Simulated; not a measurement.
# CaZrSe: one candidate of a structure search

Where does this trial cell of CaZrSe go when cell and atoms are let free?

Method: DFT PBE, scalar-relativistic, plane waves, PAW.

### 1 Starting point

It takes space group Pmmm (No. 47, orthorhombic). The conventional cell has a = 3.958 Å, b = 3.999 Å, c = 4.083 Å, α = 90.00°, β = 90.00°, γ = 90.00°. Ca (site symmetry mmm) has 2 Zr at 2.04 Å as nearest neighbours. Zr (site symmetry mmm) is surrounded by 2 Ca at 2.04 Å and 4 Se at 2.81 Å. Se (site symmetry mmm) has 4 Zr at 2.81 Å as nearest neighbours.

Coordinates:

```cif
data_structure
_symmetry_space_group_name_H-M 'Pmmm'
_symmetry_Int_Tables_number 47
_cell_length_a 3.9581
_cell_length_b 3.9993
_cell_length_c 4.0827
_cell_angle_alpha 90.000
_cell_angle_beta 90.000
_cell_angle_gamma 90.000
_cell_volume 64.63
loop_
_atom_site_label
_atom_site_type_symbol
_atom_site_symmetry_multiplicity
_atom_site_Wyckoff_symbol
_atom_site_fract_x
_atom_site_fract_y
_atom_site_fract_z
_atom_site_occupancy
Ca1 Ca 1 h 0.50000 0.50000 0.50000 1
Zr1 Zr 1 f 0.50000 0.50000 0.00000 1
Se1 Se 1 a 0.00000 0.00000 0.00000 1
```

A structure generator made this guess: species swapped into a database cell of ErCoC (Pmmm, No. 47), with Se on the Er sites, Ca on the Co sites and Zr on the C sites. Its size is a rough estimate.

### 2 Probe: one point on a coarse mesh

Input file input.yaml:

```yaml
crystal:
  lattice:
    - [3.95807356, 0.0, 0.0]
    - [0.0, 3.99925807, 0.0]
    - [0.0, 0.0, 4.08270207]
  atoms:
    - { symbol: Ca, position: [0.5, 0.5, 0.5] }
    - { symbol: Zr, position: [0.5, 0.5, 0.0] }
    - { symbol: Se, position: [0.0, 0.0, 0.0] }
basis:
  ecutwfc: 420
kpoints:
  mp_grid: { grid: [4, 4, 4] }
hamiltonian:
  xc: pbe
scf:
  occupations: { method: gaussian, width: 0.1 }
  lower_state_search: "off"
output:
  forces: true
  stress: true
  eigenvalues: true
```

Run with:

```sh
> dft run input.yaml --threads 1 --pin off --max-ram 2048MiB --backend cpu --events-out ev --progress --plain --runs-dir out
```

Standard output, shortened:

```text
[...]
SCF converged after 9 iterations
Free energy (F): -11465.317160 eV
[...]
E sigma→0 (E₀):  -11465.312152 eV
Entropy (-TS):   -0.010016 eV (-3.339 meV/atom)
Fermi energy:    12.263276 eV
[...]
--- Forces (eV/Å), atoms counted from 1 ---
  atom   1  Ca     0.00000000     0.00000000     0.00000000
  atom   2  Zr     0.00000000     0.00000000     0.00000000
  atom   3  Se     0.00000000     0.00000000     0.00000000
[...]
--- Stress (GPa, compression-positive) ---
       -3.293194       0.000000       0.000000
        0.000000      -3.593912       0.000000
        0.000000       0.000000      78.895088
  P = ⅓ Tr σ = 24.0027 GPa (240.027 kbar)
--- Band table (eV; the first three rows and the last of 27) ---
  k-point 0: bands = ["-36.7446", "-36.2187", "-36.2075", "-36.1625", "-36.1612", "-36.1494", "-27.9057", "-17.6920", "-14.7351", "-14.7230", "-8.8646", "-8.8559", "-6.1444", "-1.9199", "9.3951", "9.4745", "9.5788", "10.1754", "10.2603", "10.2975", "11.3503", "12.5548", "12.6821"]
[...]
```

It took 3 s on 1 thread of Arm Neoverse V1, shared host; peak memory 0.35 GiB.

The probe gives pressure 24.0 GPa, largest force 0.00 eV/Å, gap on this mesh none (metal). A cheap, loose relaxation comes first.

(Continued in part 2 of 3.)
